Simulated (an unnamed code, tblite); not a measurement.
**Cr(OAc)3 (C₆H₉CrO₆): which spin state is lowest**

Aim: set other spin states of Cr(OAc)3 (C₆H₉CrO₆) against its quartet, on many levels of theory.

The runs use the unnamed code, Gaussian basis; as each input shows.

The runs, in order: doublet, relaxed (GFN1-xTB, GFN2-xTB, PBE0-D4/def2-TZVP, PBE-D4/def2-TZVP, r2SCAN-D4/def2-TZVP, B3LYP-D4/def2-TZVP, PBE-QIDH/def2-TZVP, HF/def2-TZVP, HF/STO-3G, MP2/def2-TZVP, RPA/def2-TZVP); the quartet's energies come from earlier runs.

### Step 1. The relaxed structure

The quartet was relaxed beforehand with PBE-D4/def2-SVP.

22 atoms, charge 0, spin multiplicity 4.

Atoms are counted from 1 here; the program's logs count them from 0.

Angles: O2–Cr1–C3 32.9°, O2–Cr1–O5 65.7°, O2–Cr1–O9 101.8°, O2–Cr1–C10 99.0°, O2–Cr1–O12 93.0°, O2–Cr1–O16 101.8°, O2–Cr1–C17 133.5°, O2–Cr1–O19 162.6°, C3–Cr1–O5 32.9°, C3–Cr1–O9 133.6°, C3–Cr1–C10 120.1°, C3–Cr1–O12 98.6°, C3–Cr1–O16 98.9°, C3–Cr1–C17 120.0°, C3–Cr1–O19 133.5°, O5–Cr1–O9 162.6°, O5–Cr1–C10 133.6°, O5–Cr1–O12 101.7° and more.

Coordinates:

```xyz
22
C6H9CrO6
Cr   -0.0146   -0.0134    0.0153
O     0.4345   -0.0418    1.9817
C     1.6794   -0.0369    1.6671
C     2.7496   -0.0110    2.7147
O     1.9640   -0.0277    0.4151
H     2.4187   -0.5663    3.6116
H     2.9296    1.0425    3.0136
H     3.6921   -0.4254    2.3137
O    -1.9820    0.4307    0.0476
C    -1.6706    1.6765    0.0397
C    -2.7211    2.7438    0.0123
O    -0.4194    1.9642    0.0284
H    -3.6139    2.4144    0.5752
H    -3.0271    2.9148   -1.0406
H    -2.3205    3.6903    0.4176
O    -0.0443   -1.9810   -0.4280
C    -0.0410   -1.6701   -1.6739
C    -0.0158   -2.7211   -2.7407
O    -0.0326   -0.4190   -1.9622
H    -0.5877   -3.6092   -2.4138
H     1.0355   -3.0363   -2.9051
H    -0.4129   -2.3180   -3.6895
```

Formally the metal is d3. No spin-orbit coupling is included.

### Step 2. Relaxing the doublet

in.yaml reads:

```yaml
crystal:
  periodic: [false, false, false]
  atoms:
    - {symbol: Cr, position_ang: [-0.014560, -0.013378, 0.015279]}
    - {symbol: O, position_ang: [0.434484, -0.041825, 1.981732]}
    - {symbol: C, position_ang: [1.679423, -0.036947, 1.667105]}
    - {symbol: C, position_ang: [2.749624, -0.010981, 2.714672]}
    - {symbol: O, position_ang: [1.963990, -0.027691, 0.415138]}
    - {symbol: H, position_ang: [2.418738, -0.566271, 3.611614]}
    - {symbol: H, position_ang: [2.929573, 1.042509, 3.013607]}
    - {symbol: H, position_ang: [3.692080, -0.425437, 2.313735]}
    - {symbol: O, position_ang: [-1.982019, 0.430728, 0.047553]}
    - {symbol: C, position_ang: [-1.670599, 1.676472, 0.039719]}
    - {symbol: C, position_ang: [-2.721095, 2.743756, 0.012302]}
    - {symbol: O, position_ang: [-0.419393, 1.964235, 0.028432]}
    - {symbol: H, position_ang: [-3.613855, 2.414377, 0.575244]}
    - {symbol: H, position_ang: [-3.027102, 2.914820, -1.040638]}
    - {symbol: H, position_ang: [-2.320476, 3.690288, 0.417592]}
    - {symbol: O, position_ang: [-0.044258, -1.981031, -0.427955]}
    - {symbol: C, position_ang: [-0.040970, -1.670093, -1.673856]}
    - {symbol: C, position_ang: [-0.015811, -2.721118, -2.740661]}
    - {symbol: O, position_ang: [-0.032612, -0.419022, -1.962180]}
    - {symbol: H, position_ang: [-0.587715, -3.609171, -2.413787]}
    - {symbol: H, position_ang: [1.035456, -3.036276, -2.905124]}
    - {symbol: H, position_ang: [-0.412904, -2.317953, -3.689523]}
basis:
  gaussian: {orbitals: def2-SVP}
magnetization: {spin_polarized: true, initial_magnetization: 1}
hamiltonian: {xc: pbe, dispersion: d4}
scf: {lower_state_search: "off"}
output: {orbitals: {seedname: orbitals}}
relax: {f_tol: 0.03, max_steps: 70}
```

Started as:

```console
$ dft run in.yaml --threads 2 --pin off --events-out ev --progress --plain --max-ram 22528MiB --backend cuda --devices 0, --max-vram 18GiB
```

Standard output, cut to the lines that bear on the results:

```text
Functional definition: PBE
  name "PBE"
  cite "Perdew, Burke & Ernzerhof, Phys. Rev. Lett. 77, 3865 (1996) doi:10.1103/PhysRevLett.77.3865"
  parent pbe
[...]
2725 factors; their error is unknown
[...]
mean field -47033.14672345 eV, -1728.4362618749 hartree, gradient 6.9e-6 eV, S^2 1.754364; 0 other end points of the search recorded, 0 dependent functions left out
[...]
reference -47033.14681517 eV, -1728.4362652456 hartree; 59, 58 occupied and 185, 186 virtual orbitals, 2725 factors
relax step   1: F+E_penalty+E_count = -47033.79253963 eV  Δ(F+E_penalty+E_count) = +0.000e0 eV  max|allowed force component| = 9.813e-2 eV/Å  Δτ_max = 0.0000 Å  (93 SCF iters, accepted)
[...]
relax step   2: F+E_penalty+E_count = -47033.79452885 eV  Δ(F+E_penalty+E_count) = -1.989e-3 eV  max|allowed force component| = 5.112e-2 eV/Å  Δτ_max = 0.0094 Å  (30 SCF iters, accepted)
[...]
relax step   3: F+E_penalty+E_count = -47033.79516830 eV  Δ(F+E_penalty+E_count) = -6.394e-4 eV  max|allowed force component| = 1.975e-2 eV/Å  Δτ_max = 0.0100 Å  (30 SCF iters, accepted)
Total energy: -47033.79525989 eV, -1728.4600951495 hartree
Atom 0 at    -0.016170    -0.015495     0.016705 Å, force    -0.003183    -0.003434     0.003129 eV/Å
Atom 1 at     0.430483    -0.029790     1.977387 Å, force    -0.001095     0.006482    -0.000605 eV/Å
Atom 2 at     1.675953    -0.037749     1.664684 Å, force     0.005417    -0.018714     0.004614 eV/Å
[...]
Atom 7 at     3.686219    -0.434284     2.314041 Å, force    -0.000805     0.000484    -0.000230 eV/Å
Atom 8 at    -1.977772     0.426814     0.034951 Å, force     0.000616    -0.000831    -0.006886 eV/Å
Atom 9 at    -1.667848     1.673007     0.040539 Å, force    -0.004613     0.005321     0.019751 eV/Å
Atom 10 at    -2.716896     2.741382     0.012009 Å, force     0.001764    -0.001735    -0.006012 eV/Å
Atom 11 at    -0.415608     1.956615     0.045891 Å, force     0.001028    -0.000664    -0.008245 eV/Å
Atom 12 at    -3.615158     2.408095     0.563838 Å, force     0.001124    -0.000587    -0.000708 eV/Å
Atom 13 at    -3.013061     2.920866    -1.042390 Å, force    -0.000778     0.001497     0.000691 eV/Å
Atom 14 at    -2.319420     3.684343     0.428521 Å, force     0.000252    -0.000912    -0.000400 eV/Å
Atom 15 at    -0.032066    -1.977274    -0.424585 Å, force     0.006774     0.000631     0.001034 eV/Å
Atom 16 at    -0.041745    -1.668006    -1.670939 Å, force    -0.019736    -0.004678    -0.005466 eV/Å
Atom 17 at    -0.015201    -2.717740    -2.738696 Å, force     0.006009     0.001720     0.001789 eV/Å
Atom 18 at    -0.049786    -0.415961    -1.955198 Å, force     0.008351     0.001035     0.000594 eV/Å
Atom 19 at    -0.576138    -3.611352    -2.407900 Å, force     0.000741     0.001098     0.000599 eV/Å
Atom 20 at     1.037698    -3.023126    -2.911284 Å, force    -0.000643    -0.000763    -0.001531 eV/Å
Atom 21 at    -0.423311    -2.317747    -3.684201 Å, force     0.000401     0.000222     0.000856 eV/Å
Dipole moment:     0.024964     0.024358    -0.025161 e Å
Checks for a lower state left out: stability, starts, cluster_reference, orbital_swaps, neighbouring_geometries, increment
```

It took 12 s on 1 × H100 (card shared with other runs) with 2 threads of AMD EPYC 7R13, shared host; peak host memory 0.93 GiB.

Along the way:

| step | energy from step 1 (eV) | largest force component (eV/Å) |
| --- | --- | --- |
| 1 | 0.0000 | 0.0981 |
| 2 | -0.0020 | 0.0511 |
| 3 | -0.0026 | 0.0198 |

Close pairs (by a distance rule), those that changed most:

| bond | before (Å) | after (Å) | change (Å) |
| --- | --- | --- | --- |
| Cr1–O16 | 2.017 | 2.011 | -0.006 |
| Cr1–O2 | 2.017 | 2.011 | -0.006 |
| Cr1–O12 | 2.019 | 2.012 | -0.006 |
| Cr1–O5 | 2.019 | 2.012 | -0.006 |
| Cr1–O9 | 2.017 | 2.011 | -0.006 |
| Cr1–O19 | 2.019 | 2.012 | -0.006 |
| Cr1–C3 | 2.366 | 2.362 | -0.004 |
| Cr1–C10 | 2.366 | 2.362 | -0.004 |

### Step 3. Doublet, first pass, PBE0-D4/def2-SVP

start.molden holds the orbitals of an earlier run on this state, given as this run's starting guess.

in.yaml reads:

```yaml
crystal:
  periodic: [false, false, false]
  atoms:
    - {symbol: Cr, position_ang: [-0.016170, -0.015495, 0.016705]}
    - {symbol: O, position_ang: [0.430483, -0.029790, 1.977387]}
    - {symbol: C, position_ang: [1.675953, -0.037749, 1.664684]}
    - {symbol: C, position_ang: [2.746826, -0.009417, 2.711193]}
    - {symbol: O, position_ang: [1.956741, -0.045345, 0.411806]}
    - {symbol: H, position_ang: [2.412232, -0.553527, 3.613624]}
    - {symbol: H, position_ang: [2.934030, 1.045682, 3.000004]}
    - {symbol: H, position_ang: [3.686219, -0.434284, 2.314041]}
    - {symbol: O, position_ang: [-1.977772, 0.426814, 0.034951]}
    - {symbol: C, position_ang: [-1.667848, 1.673007, 0.040539]}
    - {symbol: C, position_ang: [-2.716896, 2.741382, 0.012009]}
    - {symbol: O, position_ang: [-0.415608, 1.956615, 0.045891]}
    - {symbol: H, position_ang: [-3.615158, 2.408095, 0.563838]}
    - {symbol: H, position_ang: [-3.013061, 2.920866, -1.042390]}
    - {symbol: H, position_ang: [-2.319420, 3.684343, 0.428521]}
    - {symbol: O, position_ang: [-0.032066, -1.977274, -0.424585]}
    - {symbol: C, position_ang: [-0.041745, -1.668006, -1.670939]}
    - {symbol: C, position_ang: [-0.015201, -2.717740, -2.738696]}
    - {symbol: O, position_ang: [-0.049786, -0.415961, -1.955198]}
    - {symbol: H, position_ang: [-0.576138, -3.611352, -2.407900]}
    - {symbol: H, position_ang: [1.037698, -3.023126, -2.911284]}
    - {symbol: H, position_ang: [-0.423311, -2.317747, -3.684201]}
basis:
  gaussian: {orbitals: def2-SVP, initial_orbitals: start.molden}
magnetization: {spin_polarized: true, initial_magnetization: 1}
hamiltonian: {xc: pbe0, dispersion: d4}
output: {orbitals: {seedname: orbitals}}
```

Same command.

Standard output, cut to the lines that bear on the results:

```text
Functional definition: PBE0
  name "PBE0"
  cite "Adamo & Barone, J. Chem. Phys. 110, 6158 (1999) doi:10.1063/1.478522"
  cite "Perdew, Burke & Ernzerhof, Phys. Rev. Lett. 77, 3865 (1996) doi:10.1103/PhysRevLett.77.3865"
  parent pbe
[...]
2476 factors; integrals over basis functions are off by at most 1.2e-3 eV
[...]
mean field -47033.31026689 eV, -1728.4422719854 hartree, gradient 4.8e-6 eV, S^2 1.755070; 7 other end points of the search recorded, 0 dependent functions left out
reference -47033.31033818 eV, -1728.4422746055 hartree; 59, 58 occupied and 185, 186 virtual orbitals, 2476 factors
Total energy: -47033.86600703 eV, -1728.4626950589 hartree
```

Wall time 14 s (1 × H100 (card shared with other runs) with 2 threads of AMD EPYC 7R13, shared host); peak host memory 0.97 GiB.

Report: HOMO -7.51 eV, LUMO -2.12 eV (over both spins); ⟨S²⟩ 1.755 (pure: 0.75). Doubts: spin contamination.

### Step 4. Doublet, GFN1-xTB

Tight binding, by tblite at 300 K electronic temperature and without a spin-polarisation term:

```python
tblite.interface.Calculator('GFN1-xTB', numbers, positions, charge=0, uhf=1).singlepoint()
```

Energy -1298.2089 eV.

### Step 5. Doublet, GFN2-xTB

Tight binding, by tblite at 300 K electronic temperature and without a spin-polarisation term:

```python
tblite.interface.Calculator('GFN2-xTB', numbers, positions, charge=0, uhf=1).singlepoint()
```

Energy -1197.6686 eV.

### Step 6. Doublet, PBE0-D4/def2-TZVP

Changes to in.yaml since step 3:

```diff
@@ -26,5 +26,6 @@
 basis:
-  gaussian: {orbitals: def2-SVP, initial_orbitals: start.molden}
+  gaussian: {orbitals: def2-TZVP, fitting: {mean_field: def2-universal-jkfit}, initial_orbitals: start.molden}
 magnetization: {spin_polarized: true, initial_magnetization: 1}
 hamiltonian: {xc: pbe0, dispersion: d4}
+scf: {omitted_lower_state_checks: [starts]}
 output: {orbitals: {seedname: orbitals}}
```

Same command.

Standard output, cut to the lines that bear on the results:

```text
Functional definition: PBE0
  name "PBE0"
  cite "Adamo & Barone, J. Chem. Phys. 110, 6158 (1999) doi:10.1063/1.478522"
  cite "Perdew, Burke & Ernzerhof, Phys. Rev. Lett. 77, 3865 (1996) doi:10.1103/PhysRevLett.77.3865"
  parent pbe
[...]
1338 factors; integrals over basis functions are off by at most 8.7e-1 eV
[...]
mean field -47058.91122895 eV, -1729.3830899881 hartree, gradient 9.3e-6 eV, S^2 1.754536; 0 other end points of the search recorded, 0 dependent functions left out
reference -47058.91128150 eV, -1729.3830919194 hartree; 59, 58 occupied and 412, 413 virtual orbitals, 1338 factors
Total energy: -47059.46695035 eV, -1729.4035123728 hartree
Checks for a lower state left out: starts
```

Run time: 6 s. Hardware: 1 × H100 (card shared with other runs) with 2 threads of AMD EPYC 7R13, shared host; peak host memory 1.1 GiB.

HOMO -7.30 eV, LUMO -1.85 eV (over both spins); ⟨S²⟩ 1.755 (pure: 0.75). Doubts: spin contamination.

### Step 7. Doublet, PBE-D4/def2-TZVP

Changes to in.yaml since step 6:

```diff
@@ -28,3 +28,3 @@
 magnetization: {spin_polarized: true, initial_magnetization: 1}
-hamiltonian: {xc: pbe0, dispersion: d4}
+hamiltonian: {xc: pbe, dispersion: d4}
 scf: {omitted_lower_state_checks: [starts]}
```

Launched as before.

Standard output:

```text
Functional definition: PBE
  name "PBE"
  cite "Perdew, Burke & Ernzerhof, Phys. Rev. Lett. 77, 3865 (1996) doi:10.1103/PhysRevLett.77.3865"
  parent pbe
  parameter kappa = 0.804
  parameter beta = 0.06672455060314922
  exchange = pbe_x(kappa = kappa, mu = beta*pi^2/3)
  correlation = pbe_c(beta = beta)
these checks for a lower state are left out or cut short: starts
1338 factors; integrals over basis functions are off by at most 8.7e-1 eV
mean field evaluation 1: about -47058.2929 eV, gradient 1.2e1 eV
mean field evaluation 2: about -47058.8049 eV, gradient 5.7e-1 eV
mean field evaluation 4: about -47058.8065 eV, gradient 7.3e-2 eV
mean field evaluation 8: about -47058.8066 eV, gradient 3.3e-5 eV
mean field evaluation 16: about -47058.8066 eV, gradient 1.5e-5 eV
mean field -47058.80657085 eV, -1729.3792438738 hartree, gradient 2.8e-6 eV, S^2 1.753991; 0 other end points of the search recorded, 0 dependent functions left out
reference -47058.80664334 eV, -1729.3792465379 hartree; 59, 58 occupied and 412, 413 virtual orbitals, 1338 factors
Total energy: -47059.45392767 eV, -1729.4030337982 hartree
Checks for a lower state left out: starts
```

It took 5.5 s on 1 × H100 (card shared with other runs) with 2 threads of AMD EPYC 7R13, shared host; peak host memory 1.1 GiB.

From the report: HOMO -4.55 eV, LUMO -3.38 eV (over both spins); ⟨S²⟩ 1.754 (pure: 0.75). Doubts: spin contamination.

### Step 8. Doublet, r2SCAN-D4/def2-TZVP

Changes to in.yaml since step 7:

```diff
@@ -28,3 +28,3 @@
 magnetization: {spin_polarized: true, initial_magnetization: 1}
-hamiltonian: {xc: pbe, dispersion: d4}
+hamiltonian: {xc: r2scan, dispersion: d4}
 scf: {omitted_lower_state_checks: [starts]}
```

Same command.

Standard output, cut to the lines that bear on the results:

```text
Functional definition: r2SCAN
  name "r2SCAN"
  cite "Furness, Kaplan, Ning, Perdew & Sun, J. Phys. Chem. Lett. 11, 8208 (2020) doi:10.1021/acs.jpclett.0c02405"
  cite "Furness, Kaplan, Ning, Perdew & Sun, J. Phys. Chem. Lett. 11, 9248 (2020) doi:10.1021/acs.jpclett.0c03077"
  parent r2scan
[...]
1338 factors; integrals over basis functions are off by at most 8.7e-1 eV
[...]
mean field -47075.80873769 eV, -1730.0040619808 hartree, gradient 2.3e-6 eV, S^2 1.753982; 0 other end points of the search recorded, 0 dependent functions left out
reference -47075.80876330 eV, -1730.0040629219 hartree; 59, 58 occupied and 412, 413 virtual orbitals, 1338 factors
Total energy: -47075.98871199 eV, -1730.0106759145 hartree
Checks for a lower state left out: starts
```

Wall time 8.5 s (1 × H100 (card shared with other runs) with 2 threads of AMD EPYC 7R13, shared host); peak host memory 1.3 GiB.

From the report: HOMO -5.09 eV, LUMO -3.05 eV (over both spins); ⟨S²⟩ 1.754 (pure: 0.75). Doubts: spin contamination.

### Step 9. Doublet, B3LYP-D4/def2-TZVP

Changes to in.yaml since step 8:

```diff
@@ -28,3 +28,3 @@
 magnetization: {spin_polarized: true, initial_magnetization: 1}
-hamiltonian: {xc: r2scan, dispersion: d4}
+hamiltonian: {xc: {name: B3LYP}, dispersion: d4}
 scf: {omitted_lower_state_checks: [starts]}
```

The command is unchanged.

Standard output, cut to the lines that bear on the results:

```text
Functional definition: B3LYP
  name "B3LYP"
  cite "Stephens, Devlin, Chabalowski & Frisch, J. Phys. Chem. 98, 11623 (1994) doi:10.1021/j100096a001"
  cite "Becke, Phys. Rev. A 38, 3098 (1988) doi:10.1103/PhysRevA.38.3098"
  cite "Lee, Yang & Parr, Phys. Rev. B 37, 785 (1988) doi:10.1103/PhysRevB.37.785"
  cite "Vosko, Wilk & Nusair, Can. J. Phys. 58, 1200 (1980) doi:10.1139/p80-159"
[...]
1338 factors; integrals over basis functions are off by at most 8.7e-1 eV
[...]
mean field -47086.00279068 eV, -1730.3786865184 hartree, gradient 8.5e-6 eV, S^2 1.753810; 0 other end points of the search recorded, 0 dependent functions left out
reference -47086.00321197 eV, -1730.3787020008 hartree; 59, 58 occupied and 412, 413 virtual orbitals, 1338 factors
Total energy: -47087.02753076 eV, -1730.4163450218 hartree
Checks for a lower state left out: starts
```

Run time: 6 s. Hardware: 1 × H100 (card shared with other runs) with 2 threads of AMD EPYC 7R13, shared host; peak host memory 1.1 GiB.

Report: HOMO -6.86 eV, LUMO -2.37 eV (over both spins); ⟨S²⟩ 1.754 (pure: 0.75). Doubts: spin contamination.

### Step 10. Doublet, PBE-QIDH/def2-TZVP

Changes to in.yaml since step 9:

```diff
@@ -28,4 +28,3 @@
 magnetization: {spin_polarized: true, initial_magnetization: 1}
-hamiltonian: {xc: {name: B3LYP}, dispersion: d4}
+hamiltonian: {xc: {name: PBE-QIDH}}
 scf: {omitted_lower_state_checks: [starts]}
-output: {orbitals: {seedname: orbitals}}
```

The command is unchanged.

Standard output, cut to the lines that bear on the results:

```text
Functional definition: PBE-QIDH
  name "PBE-QIDH"
  cite "Brémond, Sancho-García, Pérez-Jiménez & Adamo, J. Chem. Phys. 141, 031101 (2014) doi:10.1063/1.4890314"
  cite "Perdew, Burke & Ernzerhof, Phys. Rev. Lett. 77, 3865 (1996) doi:10.1103/PhysRevLett.77.3865"
[...]
1338 factors; integrals over basis functions are off by at most 8.7e-1 eV
[...]
mean field -47023.44169542 eV, -1728.0796086730 hartree, gradient 2.1e-6 eV, S^2 1.754880; 0 other end points of the search recorded, 0 dependent functions left out
17 core orbitals not correlated: weight in the atoms' cores, before any rotation towards them, 1.000 or more for the frozen orbitals, at most 0.000 for the correlated occupied ones
reference -47023.44171605 eV, -1728.0796094312 hartree; 42, 41 occupied and 412, 413 virtual orbitals, 1338 factors
second order -84.18656271 eV of doubles, -0.00000000 eV of singles
Total energy: -47051.50390362 eV, -1729.1108758031 hartree
Checks for a lower state left out: starts
```

Run time: 8.6 s. Hardware: 1 × H100 (card shared with other runs) with 2 threads of AMD EPYC 7R13, shared host; peak host memory 2 GiB.

From the report: ⟨S²⟩ 1.755 (pure: 0.75). Doubts: spin contamination.

### Step 11. Doublet, HF/def2-TZVP

Changes to in.yaml since step 10:

```diff
@@ -28,3 +28,4 @@
 magnetization: {spin_polarized: true, initial_magnetization: 1}
-hamiltonian: {xc: {name: PBE-QIDH}}
+hamiltonian: {xc: hf}
 scf: {omitted_lower_state_checks: [starts]}
+output: {orbitals: {seedname: orbitals}}
```

Launched as before.

Standard output:

```text
Functional definition: HF
  name "HF"
  cite "Fock, Z. Phys. 61, 126 (1930) doi:10.1007/BF01340294"
  parent pbe
  exchange = exact_x
  correlation = 0
these checks for a lower state are left out or cut short: starts
1338 factors; integrals over basis functions are off by at most 8.7e-1 eV
mean field evaluation 1: about -46946.8670 eV, gradient 3.5e1 eV
mean field evaluation 2: about -46950.4809 eV, gradient 3.5e0 eV
mean field evaluation 4: about -46950.6459 eV, gradient 1.7e-3 eV
mean field -46950.64586229 eV, -1725.4044111484 hartree, gradient 7.4e-6 eV, S^2 1.755562; 0 other end points of the search recorded, 0 dependent functions left out
reference -46950.64586229 eV, -1725.4044111484 hartree; 59, 58 occupied and 412, 413 virtual orbitals, 1338 factors
Total energy: -46950.64586229 eV, -1725.4044111484 hartree
Checks for a lower state left out: starts
```

It took 3.3 s on 1 × H100 (card shared with other runs) with 2 threads of AMD EPYC 7R13, shared host; peak host memory 1 GiB.

From the report: HOMO -12.59 eV, LUMO 2.60 eV (over both spins); ⟨S²⟩ 1.756 (pure: 0.75). Doubts: spin contamination.

### Step 12. Doublet, HF/STO-3G

Changes to in.yaml since step 11:

```diff
@@ -26,3 +26,3 @@
 basis:
-  gaussian: {orbitals: def2-TZVP, fitting: {mean_field: def2-universal-jkfit}, initial_orbitals: start.molden}
+  gaussian: {orbitals: STO-3G}
 magnetization: {spin_polarized: true, initial_magnetization: 1}
```

The command is unchanged.

Standard output:

```text
Functional definition: HF
  name "HF"
  cite "Fock, Z. Phys. 61, 126 (1930) doi:10.1007/BF01340294"
  parent pbe
  exchange = exact_x
  correlation = 0
these checks for a lower state are left out or cut short: starts
1272 factors; integrals over basis functions are off by at most 1.1e-4 eV
mean field evaluation 1: about -46308.9857 eV, gradient 8.5e1 eV
mean field evaluation 2: about -46309.7647 eV, gradient 8.6e1 eV
mean field evaluation 4: about -46377.8224 eV, gradient 4.4e1 eV
mean field evaluation 8: about -46397.8533 eV, gradient 9.2e0 eV
mean field evaluation 16: about -46400.4993 eV, gradient 7.4e0 eV
mean field evaluation 32: about -46406.4263 eV, gradient 2.7e-5 eV
mean field -46406.42631107 eV, -1705.4047115265 hartree, gradient 8.3e-6 eV, S^2 1.751870; 0 other end points of the search recorded, 0 dependent functions left out
reference -46406.42631107 eV, -1705.4047115265 hartree; 59, 58 occupied and 28, 29 virtual orbitals, 1272 factors
Total energy: -46406.42631107 eV, -1705.4047115265 hartree
Checks for a lower state left out: starts
```

It took 1.7 s on 1 × H100 (card shared with other runs) with 2 threads of AMD EPYC 7R13, shared host.

HOMO -8.47 eV, LUMO 7.61 eV (over both spins); ⟨S²⟩ 1.752 (pure: 0.75). Doubts: spin contamination.

[end of part 1 of 2]
